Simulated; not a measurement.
# AlGaAs2: an energy map of one atom, part 2 of 3

The task, for AlGaAs2: map the energy of atom 1 (Al) over a plane.

DFT PBEsol, scalar-relativistic, plane waves, PAW.

### Step 6. p = 0.000, q = -0.200

File input.yaml:

```yaml
crystal:
  lattice:
    - [2.0056614335, 1.1579691685, 6.5458783057]
    - [-2.0056614335, 1.1579691685, 6.5458783057]
    - [0.0, -2.3159383371, 6.5458783057]
  atoms:
    - { symbol: Al, position: [0.9895743542, 0.9895743542, 0.9895743542] }
    - { symbol: Ga, position: [0.50012895, 0.50012895, 0.50012895] }
    - { symbol: As, position: [0.12484424, 0.12484424, 0.12484424] }
    - { symbol: As, position: [0.62526893, 0.62526893, 0.62526893] }
basis:
  ecutwfc: 420
kpoints:
  mp_grid: { grid: [12, 12, 12] }
hamiltonian:
  xc: pbesol
scf:
  occupations: { method: gaussian, width: 0.05 }
output:
  forces: true
  stress: true
  eigenvalues: true
  write_density: true
  write_potential: true
  elf: true
  volumetric_format: npy
```

Launch:

```bash
$ dft run input.yaml --threads 1 --pin off --max-ram 2560MiB --backend cpu --events-out ev --progress --plain --runs-dir out
```

Standard output:

```text
Warning: RAYON_NUM_THREADS=1 ignored (pool sized by the plan → 1); use --threads N
basis.fft_grid_basis auto: the FFT boxes are laid along the combinations [[1, -1, 0], [0, 1, 0], [0, -1, 1]] of the cell's own vectors, 4.011, 6.943 and 4.011 Å long. The dense box has 27×48×27 points. Along the cell's own vectors, as sized, it would have 48×48×48, 3.16 times as many. Of the 6 symmetry operations that the crystal satisfies within crystal.symmetry.tolerance (time reversal apart; of a slab, those that keep its plane) the dense box along the cell's own vectors carries 6, and the one as laid loses 4 of those. basis.fft_grid_basis: typed keeps the cell's own vectors: state it where this run's energies or levels are differenced outside the engine with another run's, or held beside a run that keeps those vectors. Those combinations have planes normal to reciprocal vector 3, as the cell's own vectors have. Each planar average written beside output.write_density, output.write_potential has a row for each plane of the box: 27. The volumetric files lie along those combinations, not along the cell's own vectors: a cube or XSF file states them, and fields.json those of NumPy files.
[... 8 set-up lines as earlier in the session ...]
Crystal: 4 atoms, lattice volume = 91.217 Å³
Basis set: ecut = 420 eV, 1779 PW (Γ), FFT grids on a1−a2, a2, −a2+a3, exchange–correlation on 54×96×54 points (8 copies of the dense FFT grid, shifted against one another)
Bands: 28, of which v1, the nominal top of the filled ones, is band 23 counted from 1 (22 counted from 0)
Symmetry: 6 space group operations
Space group: R3m (ITA 160), of the structure as read, at distance tolerance 4.5e-5 Å
k-points: 189 of 1728 (time reversal used)
[... 13 set-up lines as earlier in the session ...]
SCF iter   1: F=—  HF=-13895.120941 eV  |F-HF|=—  |Δ(HF+E_count)|=         —  Δρ=3.09e-3  dr2=1.71e-2  ethr=1.77e-3  ⟨swp⟩=6.2  Hψ=23263  notcnv=0
preconditioner: auto → Resta (q_TF=auto, 2.434 Å⁻¹)  ε∞=3.6  [insulator: Δε(μ)=0.656 eV  Ē_g=12.401 eV  σ=0.050 eV  W_gap=1.00  n_scr=28 (ndim 8)  ℏωp=19.8 eV  f_vac=0.037  D(μ)=0.00/eV (n_scr^D=0)  ε∞_Penn≈3.6]
SCF iter   2: F=—  HF=-13895.115368 eV  |F-HF|=—  |Δ(HF+E_count)|=   5.57e-3  Δρ=1.67e-3  dr2=4.30e-3  ethr=3.71e-5  ⟨swp⟩=2.2  Hψ=9787  notcnv=0  defer=69
SCF iter   3: F=—  HF=-13895.114666 eV  |F-HF|=—  |Δ(HF+E_count)|=   7.02e-4  Δρ=5.66e-4  dr2=4.54e-4  ethr=9.35e-6  ⟨swp⟩=2.0  Hψ=7527  notcnv=0  defer=69
SCF iter   4: F=—  HF=-13895.114638 eV  |F-HF|=—  |Δ(HF+E_count)|=   2.81e-5  Δρ=2.35e-4  dr2=7.39e-5  ethr=9.86e-7  ⟨swp⟩=2.0  Hψ=7637  notcnv=0  defer=69
SCF iter   5: F=—  HF=-13895.114636 eV  |F-HF|=—  |Δ(HF+E_count)|=   1.96e-6  Δρ=1.11e-4  dr2=1.02e-5  ethr=1.61e-7  ⟨swp⟩=2.0  Hψ=7565  notcnv=0  defer=72
SCF iter   6: F=—  HF=-13895.114646 eV  |F-HF|=—  |Δ(HF+E_count)|=   1.04e-5  Δρ=2.24e-5  dr2=4.75e-7  ethr=2.22e-8  ⟨swp⟩=2.0  Hψ=7563  notcnv=0  defer=75
SCF iter   7: F=-13895.114647 eV  HF=-13895.114647 eV  |F-HF|=4.43e-8  |Δ(HF+E_count)|=   5.34e-7  Δρ=6.85e-6  dr2=3.25e-8  ethr=2.17e-10  ⟨swp⟩=12.2  Hψ=46370  notcnv=0
SCF 1 converged in 7 iterations: F = -13895.114647 eV  dr2 = 3.25e-8
  Residual-converged pass: ⟨swp⟩=1.0  Hψ=6051  notcnv=0  max |occ|·‖R‖ = 7.0e-9 eV (tolerance 1.0e-8 eV)  dr2=3.25e-8  dr2_onsite=2.74e-8  max |Δocc| = 1.4e-32
SCF converged after 7 iterations
Free energy (F): -13895.114647 eV
Harris-Foulkes:  -13895.114647 eV  (|F-HF|=4.43e-8)
Internal energy: -13895.114647 eV  (E = F + TS)
E sigma→0 (E₀):  -13895.114647 eV
Fermi energy:    7.711036 eV
--- Per-component energies (eV) ---
  E_band       = -593.861112
  E_kinetic    = 345.917669
  E_local      = -6406.868040  (includes V_loc(G=0)·N_el)
  E_nonlocal   = -899.879246
  E_hartree    = 3283.281429
  E_xc         = -265.124922
  E_vxc        = -245.627170  (∫ρ·V_xc dr)
  E_paw        = -5990.996465  (= ΣΔE_a)
  E_vpaw       = 46.038101  (= ΣTr[D̂ρ^β])
  E_aug_tail   = -0.000128  (compensation charges beyond the density's cutoff)
  E_ewald      = -3964.259918
  E_core_change = 2.814974  (= ΣΔE_core)
  E_smearing   = -0.000000  (= −TS)
  E_closure    = 0.000000  (closes the sum)
  Σ components = -13895.114647   (vs F -13895.114647, Δ=0.00e0)
--- Forces (eV/Å), atoms counted from 1 ---
  atom   1  Al     0.00000000    -0.00000000     1.57791936
  atom   2  Ga     0.00000000     0.00000000    -0.31355997
  atom   3  As     0.00000000     0.00000000    -0.71628118
  atom   4  As     0.00000000     0.00000000    -0.54810403
  max |Σ_I F_I| component: 2.58e-5 eV/Å
--- Stress (GPa, compression-positive) ---
        1.516531       0.000000       0.000000
        0.000000       1.516531       0.000000
        0.000000       0.000000      -1.999879
  P = ⅓ Tr σ = 0.3444 GPa (3.444 kbar)
--- Band table (eV; the first three rows and the last of 189) ---
  k-point 0: bands = ["-27.8706", "-27.8661", "-27.8661", "-27.8557", "-27.8557", "-27.5881", "-27.5881", "-27.5630", "-27.5630", "-27.5603", "-7.3763", "-7.3086", "-7.3086", "-7.2496", "-7.2496", "-5.2628", "-3.6691", "1.2288", "5.7492", "5.7492", "7.1409", "7.1409", "7.3587", "8.0634", "8.5625", "10.9805", "11.0176", "11.0176"]
  k-point 1: bands = ["-27.8705", "-27.8661", "-27.8660", "-27.8557", "-27.8556", "-27.5881", "-27.5880", "-27.5630", "-27.5630", "-27.5603", "-7.3753", "-7.3117", "-7.3069", "-7.2505", "-7.2493", "-5.1961", "-3.6211", "1.2804", "5.2035", "5.6557", "6.2258", "6.9763", "7.2553", "8.8222", "9.0862", "10.8730", "11.1474", "11.2704"]
  k-point 2: bands = ["-27.8704", "-27.8662", "-27.8659", "-27.8557", "-27.8556", "-27.5881", "-27.5878", "-27.5631", "-27.5630", "-27.5601", "-7.3738", "-7.3190", "-7.3027", "-7.2528", "-7.2482", "-5.0012", "-3.4853", "1.4101", "4.2216", "4.9988", "5.4267", "6.5967", "6.9110", "9.4417", "9.7896", "10.7017", "11.3830", "11.9182"]
  k-point 188: bands = ["-27.8706", "-27.8661", "-27.8661", "-27.8557", "-27.8557", "-27.5881", "-27.5881", "-27.5630", "-27.5630", "-27.5603", "-7.3777", "-7.3086", "-7.3086", "-7.2496", "-7.2496", "-4.8823", "-4.3292", "3.1439", "3.9201", "5.8455", "5.8455", "6.9013", "6.9013", "8.6186", "9.1088", "11.3770", "11.3770", "11.9715"]
```

It took 23 s on 1 thread of AMD EPYC 9R45 (Zen 5), shared host; peak memory 0.67 GiB.

Axes a, b and c in the maps are those of this run's conventional cell (a, b, c = 4.011, 4.011, 19.638 Å).

Density in a lattice plane of the grid's cell (edges 4.01 and 19.64 Å, at 0.333 of the third edge), which holds Al and Ga and As.

Ten even steps from ' ' (0.02 e/Å³) to '@' (24.56 e/Å³):
```
        @@  
            
        **  
            
            
            
            
            
            
            
        @@  
            
            
            
            
            
            
            
            
            
```
Columns run along the first of these edges and rows up along the second, over one cell in 6 and 20 even steps from the bottom left corner. Atoms in the plane (fractional): Al at (0.67, 0.32), Ga at (0.67, 0.83), As at (0.67, 0.46), As at (0.67, 0.96).

ELF in the same plane.

Ten even steps from '0' (0.01) to '9' (0.90):
```
737616
202786
333202
666323
353111
232000
898102
686001
121010
525767
626616
202898
434313
868606
343212
232000
676101
575000
131010
737767
```
Columns run along the first of these edges and rows up along the second, over one cell in 6 and 20 even steps from the bottom left corner. Atoms in the plane (fractional): Al at (0.67, 0.32), Ga at (0.67, 0.83), As at (0.67, 0.46), As at (0.67, 0.96).

Both are smooth fields of the valence electrons: close to the nuclei they are not physical.

The highest ELF values outside the cores: 0.92 on the Al–As line, 1.0 Å from Al; 0.77 on the As–Ga line, 1.1 Å from As.

### Step 7. At p = 0.000, q = 0.200

input.yaml, as its differences from that of step 6:

```diff
@@ -6,3 +6,3 @@
   atoms:
-    - { symbol: Al, position: [0.9895743542, 0.9895743542, 0.9895743542] }
+    - { symbol: Al, position: [1.0099434058, 1.0099434058, 1.0099434058] }
     - { symbol: Ga, position: [0.50012895, 0.50012895, 0.50012895] }
@@ -22,5 +22 @@
   eigenvalues: true
-  write_density: true
-  write_potential: true
-  elf: true
-  volumetric_format: npy
```

Launch:

```bash
$ dft run input.yaml --threads 1 --pin off --max-ram 2560MiB --backend cpu --events-out ev --progress --plain --runs-dir out
```

Standard output (excerpt; [...] marks lines left out):

```text
[...]
SCF converged after 7 iterations
Free energy (F): -13895.020449 eV
[...]
E sigma→0 (E₀):  -13895.020449 eV
Fermi energy:    7.482011 eV
[...]
--- Forces (eV/Å), atoms counted from 1 ---
  atom   1  Al     0.00000000     0.00000000    -2.95821581
  atom   2  Ga     0.00000000    -0.00000000     0.35412586
  atom   3  As     0.00000000    -0.00000000     1.83236432
  atom   4  As     0.00000000    -0.00000000     0.77170150
[...]
--- Stress (GPa, compression-positive) ---
       -1.490964      -0.000000      -0.000000
        0.000000      -1.490964      -0.000000
        0.000000      -0.000000       4.926288
  P = ⅓ Tr σ = 0.6481 GPa (6.481 kbar)
--- Band table (eV; the first three rows and the last of 189) ---
[...]
```

Wall time 14 s (1 thread of AMD EPYC 9R45 (Zen 5), shared host); peak memory 0.68 GiB.

### Step 8. p = 0.200, q = -0.200

input.yaml, as its differences from that of step 7:

```diff
@@ -6,3 +6,3 @@
   atoms:
-    - { symbol: Al, position: [1.0099434058, 1.0099434058, 1.0099434058] }
+    - { symbol: Al, position: [1.0183603825, 1.0183603825, 0.9320022974] }
     - { symbol: Ga, position: [0.50012895, 0.50012895, 0.50012895] }
@@ -22 +22,5 @@
   eigenvalues: true
+  write_density: true
+  write_potential: true
+  elf: true
+  volumetric_format: npy
```

Launch:

```bash
$ dft run input.yaml --threads 1 --pin off --max-ram 2560MiB --backend cpu --events-out ev --progress --plain --runs-dir out
```

Standard output (excerpt; [...] marks lines left out):

```text
[...]
SCF converged after 7 iterations
Free energy (F): -13894.909122 eV
[...]
E sigma→0 (E₀):  -13894.909122 eV
Fermi energy:    7.720052 eV
[...]
--- Forces (eV/Å), atoms counted from 1 ---
  atom   1  Al    -0.00000000    -1.89313365     1.78841622
  atom   2  Ga    -0.00000000    -0.03060023    -0.31305962
  atom   3  As    -0.00000000     0.14152260    -0.73247187
  atom   4  As     0.00000000     1.78221651    -0.74291024
[...]
--- Stress (GPa, compression-positive) ---
        5.547942      -0.000000       0.000000
       -0.000000      -0.764266      -0.898462
        0.000000      -0.898466      -1.836323
  P = ⅓ Tr σ = 0.9825 GPa (9.825 kbar)
--- Band table (eV; the first three rows and the last of 476) ---
[...]
```

Run time: 46 s. Hardware: 1 thread of AMD EPYC 9R45 (Zen 5), shared host; peak memory 1.1 GiB.

Axes a, b and c in the maps are those of this run's conventional cell (a, b, c = 6.948, 4.011, 6.943 Å).

Density in a lattice plane of the grid's cell (edges 6.95 and 6.94 Å, at 0.000 of the third edge), which holds Al and Ga and As.

Values in e/Å³, 12 rows by 12 columns:
```
 0.07  0.14  0.13  0.05  0.03  0.10  0.46  7.37 15.61  0.96  0.36  0.17
 0.14  0.13  0.07  0.03  0.04  0.15  0.83 15.01  7.11  0.52  0.21  0.14
 0.06  0.05  0.03  0.02  0.04  0.14  0.49  0.94  0.50  0.17  0.07  0.06
 0.03  0.04  0.04  0.04  0.05  0.15  0.37  0.44  0.21  0.06  0.03  0.02
 0.05  0.10  0.14  0.14  0.15  0.39  2.30  1.26  0.21  0.05  0.02  0.02
 0.18  0.45  0.81  0.49  0.38  2.31 42.56  2.31  0.19  0.05  0.03  0.05
 0.44  7.14 15.20  0.96  0.44  1.23  2.21  0.38  0.11  0.04  0.03  0.10
 0.83 15.54  7.28  0.50  0.21  0.21  0.18  0.11  0.05  0.02  0.03  0.14
 0.48  0.96  0.51  0.16  0.06  0.05  0.05  0.04  0.03  0.02  0.03  0.13
 0.27  0.34  0.19  0.06  0.02  0.02  0.02  0.03  0.03  0.03  0.04  0.11
 0.20  0.19  0.13  0.05  0.02  0.02  0.04  0.10  0.14  0.13  0.11  0.14
 0.07  0.07  0.13  0.06  0.03  0.05  0.16  0.46  0.86  0.48  0.27  0.19
```
Columns run along the first of these edges and rows up along the second, over one cell in 12 and 12 even steps from the bottom left corner. Atoms in the plane (fractional): Al at (0.02, 0.97), Ga at (0.50, 0.50), As at (0.12, 0.37), As at (0.63, 0.88).

ELF in the same plane.

Ten even steps from ' ' (0.01) to '@' (0.89):
```
::..  ..--::        ::++####**==--++##@@@@@@++  
    ..--::..      ..==**##++::::..==%%@@@@@@==  
..::--::..        ::++****==....::**%%@@@@##--..
::::::..          ::++****++====**######**==::::
....              ::==**############**==::......
                  ..==**##%%%%####++--..        
          ....  ..::--============::..          
  ..::----==--------::::::..::::::::..          
::==++**********++--::..    ..::::::..        ..
++**********##%%**--..  ::  ..::::::        ..::
******==--++##%%**--..    ..::::::..        ::++
**++::::..==##%%**--::::::::::::::        ..--**
**==..::::++####++--::::::::::::..        ..==**
##++====**####**--::::::::::..            ::++**
##%%%%%%%%##**--........                  ::++##
%%@@@@@@%%**--..                          ..==##
@@@@@@@@##==::                    ....    ..--##
%%%%%%##++::..            ..::--====----::::==**
::....::::::..        ..::==**************++++--
  ..    ::::..      ..--**####****####%%%%%%++  
```
Columns run along the first of these edges and rows up along the second, over one cell in 24 and 20 even steps from the bottom left corner. Atoms in the plane (fractional): Al at (0.02, 0.97), Ga at (0.50, 0.50), As at (0.12, 0.37), As at (0.63, 0.88).

Both are smooth fields of the valence electrons: close to the nuclei they are not physical.

The highest ELF values outside the cores: 0.92 on the Al–As line, 1.0 Å from Al; 0.77 on the As–Ga line, 1.1 Å from As.

### Step 9. p = 0.200, q = 0.000

input.yaml, as its differences from that of step 8:

```diff
@@ -6,3 +6,3 @@
   atoms:
-    - { symbol: Al, position: [1.0183603825, 1.0183603825, 0.9320022974] }
+    - { symbol: Al, position: [1.0285449084, 1.0285449084, 0.9421868233] }
     - { symbol: Ga, position: [0.50012895, 0.50012895, 0.50012895] }
@@ -22,5 +22 @@
   eigenvalues: true
-  write_density: true
-  write_potential: true
-  elf: true
-  volumetric_format: npy
```

Launch:

```bash
$ dft run input.yaml --threads 1 --pin off --max-ram 2560MiB --backend cpu --events-out ev --progress --plain --runs-dir out
```

Standard output (excerpt; [...] marks lines left out):

```text
[...]
SCF converged after 7 iterations
Free energy (F): -13895.131532 eV
[...]
E sigma→0 (E₀):  -13895.131532 eV
Fermi energy:    7.605311 eV
[...]
--- Forces (eV/Å), atoms counted from 1 ---
  atom   1  Al    -0.00000000    -1.46336074     0.24473088
  atom   2  Ga    -0.00000000    -0.03227569     0.01218138
  atom   3  As     0.00000000     0.10212963    -0.01287679
  atom   4  As     0.00000000     1.39350992    -0.24404612
[...]
--- Stress (GPa, compression-positive) ---
        2.634865      -0.000000       0.000000
       -0.000000      -1.596386      -1.079178
        0.000000      -1.079182       0.001982
  P = ⅓ Tr σ = 0.3468 GPa (3.468 kbar)
--- Band table (eV; the first three rows and the last of 476) ---
[...]
```

Wall time 32 s (1 thread of AMD EPYC 9R45 (Zen 5), shared host); peak memory 1.1 GiB.

### Step 10. At p = 0.200, q = 0.200

input.yaml, as its differences from that of step 9:

```diff
@@ -6,3 +6,3 @@
   atoms:
-    - { symbol: Al, position: [1.0285449084, 1.0285449084, 0.9421868233] }
+    - { symbol: Al, position: [1.0387294342, 1.0387294342, 0.9523713491] }
     - { symbol: Ga, position: [0.50012895, 0.50012895, 0.50012895] }
```

Launch:

```bash
$ dft run input.yaml --threads 1 --pin off --max-ram 2560MiB --backend cpu --events-out ev --progress --plain --runs-dir out
```

Standard output (excerpt; [...] marks lines left out):

```text
Warning: RAYON_NUM_THREADS=1 ignored (pool sized by the plan → 1); use --threads N
[...]
[... 5 set-up lines as earlier in the session ...]
[...]
Crystal: 4 atoms, lattice volume = 91.217 Å³
[...]
--- Forces (eV/Å), atoms counted from 1 ---
  atom   1  Al    -0.00000000    -0.93625803    -2.64200288
  atom   2  Ga     0.00000000    -0.02872886     0.36282391
  atom   3  As     0.00000000    -0.05116440     1.70286612
  atom   4  As     0.00000000     1.01615179     0.57628884
[...]
--- Stress (GPa, compression-positive) ---
        0.149812      -0.000000       0.000000
       -0.000000      -2.119809      -1.368744
        0.000000      -1.368739       4.771949
  P = ⅓ Tr σ = 0.9340 GPa (9.340 kbar)
--- Band table (eV; the first three rows and the last of 476) ---
[...]
```

Wall time 30 s (1 thread of AMD EPYC 9R45 (Zen 5), shared host); peak memory 1.1 GiB.

### Step 11. Point p = -0.200, q = -0.100

input.yaml, as its differences from that of step 10:

```diff
@@ -6,3 +6,3 @@
   atoms:
-    - { symbol: Al, position: [1.0387294342, 1.0387294342, 0.9523713491] }
+    - { symbol: Al, position: [0.9658805887, 0.9658805887, 1.0522386738] }
     - { symbol: Ga, position: [0.50012895, 0.50012895, 0.50012895] }
```

Launch:

```bash
$ dft run input.yaml --threads 1 --pin off --max-ram 2560MiB --backend cpu --events-out ev --progress --plain --runs-dir out
```

Standard output (excerpt; [...] marks lines left out):

```text
[...]
SCF converged after 7 iterations
Free energy (F): -13894.994213 eV
[...]
E sigma→0 (E₀):  -13894.994213 eV
Fermi energy:    7.605382 eV
[...]
--- Forces (eV/Å), atoms counted from 1 ---
  atom   1  Al     0.00000000     2.66774619     1.24994306
  atom   2  Ga    -0.00000000     0.05201400    -0.15529686
  atom   3  As    -0.00000000    -0.14443714    -0.45816356
  atom   4  As    -0.00000000    -2.57533053    -0.63649797
[...]
--- Stress (GPa, compression-positive) ---
       -1.640984       0.000000       0.000000
        0.000000       5.151533       2.164177
        0.000000       2.164168      -1.066998
  P = ⅓ Tr σ = 0.8145 GPa (8.145 kbar)
--- Band table (eV; the first three rows and the last of 476) ---
[... band rows left out ...]
[...]
```

It took 31 s on 1 thread of AMD EPYC 9R45 (Zen 5), shared host; peak memory 1.1 GiB.

### Step 12. p = -0.200, q = 0.100

input.yaml, as its differences from that of step 11:

```diff
@@ -6,3 +6,3 @@
   atoms:
-    - { symbol: Al, position: [0.9658805887, 0.9658805887, 1.0522386738] }
+    - { symbol: Al, position: [0.9760651145, 0.9760651145, 1.0624231996] }
     - { symbol: Ga, position: [0.50012895, 0.50012895, 0.50012895] }
```

Launch:

```bash
$ dft run input.yaml --threads 1 --pin off --max-ram 2560MiB --backend cpu --events-out ev --progress --plain --runs-dir out
```

Standard output (excerpt; [...] marks lines left out):

```text
[...]
SCF converged after 7 iterations
Free energy (F): -13895.049667 eV
[...]
E sigma→0 (E₀):  -13895.049667 eV
Fermi energy:    7.583173 eV
[...]
--- Forces (eV/Å), atoms counted from 1 ---
  atom   1  Al     0.00000000     1.92607586    -0.91844286
  atom   2  Ga     0.00000000     0.05596913     0.18334418
  atom   3  As     0.00000000    -0.06554753     0.67800872
  atom   4  As    -0.00000000    -1.91650435     0.05707628
[...]
--- Stress (GPa, compression-positive) ---
       -2.291797       0.000000       0.000000
        0.000000       2.113146       2.257274
        0.000000       2.257289       2.027546
  P = ⅓ Tr σ = 0.6163 GPa (6.163 kbar)
--- Band table (eV; the first three rows and the last of 476) ---
[...]
```

Wall time 29 s (1 thread of AMD EPYC 9R45 (Zen 5), shared host); peak memory 1.1 GiB.

### Step 13. Point p = -0.100, q = -0.200

input.yaml, as its differences from that of step 12:

```diff
@@ -6,3 +6,3 @@
   atoms:
-    - { symbol: Al, position: [0.9760651145, 0.9760651145, 1.0624231996] }
+    - { symbol: Al, position: [0.97518134, 0.97518134, 1.0183603825] }
     - { symbol: Ga, position: [0.50012895, 0.50012895, 0.50012895] }
```

Launch:

```bash
$ dft run input.yaml --threads 1 --pin off --max-ram 2560MiB --backend cpu --events-out ev --progress --plain --runs-dir out
```

Standard output (excerpt; [...] marks lines left out):

```text
Warning: RAYON_NUM_THREADS=1 ignored (pool sized by the plan → 1); use --threads N
[...]
[... 5 set-up lines as earlier in the session ...]
[...]
Crystal: 4 atoms, lattice volume = 91.217 Å³
[...]
  atom   1  Al     0.00000000     1.34092675     1.64604635
  atom   2  Ga    -0.00000000     0.02277592    -0.31384217
  atom   3  As    -0.00000000    -0.07447535    -0.72010382
  atom   4  As    -0.00000000    -1.28923104    -0.61212760
[...]
--- Stress (GPa, compression-positive) ---
       -0.036267       0.000000      -0.000000
        0.000000       3.640428       0.845441
       -0.000000       0.845435      -1.942230
  P = ⅓ Tr σ = 0.5540 GPa (5.540 kbar)
--- Band table (eV; the first three rows and the last of 476) ---
[... band rows left out ...]
[...]
```

Run time: 30 s. Hardware: 1 thread of AMD EPYC 9R45 (Zen 5), shared host; peak memory 1.1 GiB.

### Step 14. At p = -0.100, q = 0.000

input.yaml, as its differences from that of step 13:

```diff
@@ -6,3 +6,3 @@
   atoms:
-    - { symbol: Al, position: [0.97518134, 0.97518134, 1.0183603825] }
+    - { symbol: Al, position: [0.9853658658, 0.9853658658, 1.0285449084] }
     - { symbol: Ga, position: [0.50012895, 0.50012895, 0.50012895] }
```

Launch:

```bash
$ dft run input.yaml --threads 1 --pin off --max-ram 2560MiB --backend cpu --events-out ev --progress --plain --runs-dir out
```

Standard output (excerpt; [...] marks lines left out):

```text
[...]
SCF converged after 7 iterations
Free energy (F): -13895.240566 eV
[...]
E sigma→0 (E₀):  -13895.240566 eV
Fermi energy:    7.521958 eV
[...]
--- Forces (eV/Å), atoms counted from 1 ---
  atom   1  Al     0.00000000     1.03168790     0.06851287
  atom   2  Ga    -0.00000000     0.02493078     0.00751834
  atom   3  As    -0.00000000    -0.05631395     0.02645517
  atom   4  As    -0.00000000    -1.00030937    -0.10249883
[...]
--- Stress (GPa, compression-positive) ---
       -1.199090       0.000000       0.000000
        0.000000       1.335053       0.941057
        0.000000       0.941067      -0.047966
  P = ⅓ Tr σ = 0.0293 GPa (0.293 kbar)
--- Band table (eV; the first three rows and the last of 476) ---
[... band rows left out ...]
[...]
```

Run time: 31 s. Hardware: 1 thread of AMD EPYC 9R45 (Zen 5), shared host; peak memory 1.1 GiB.

(Part 2 of 3 ends here.)
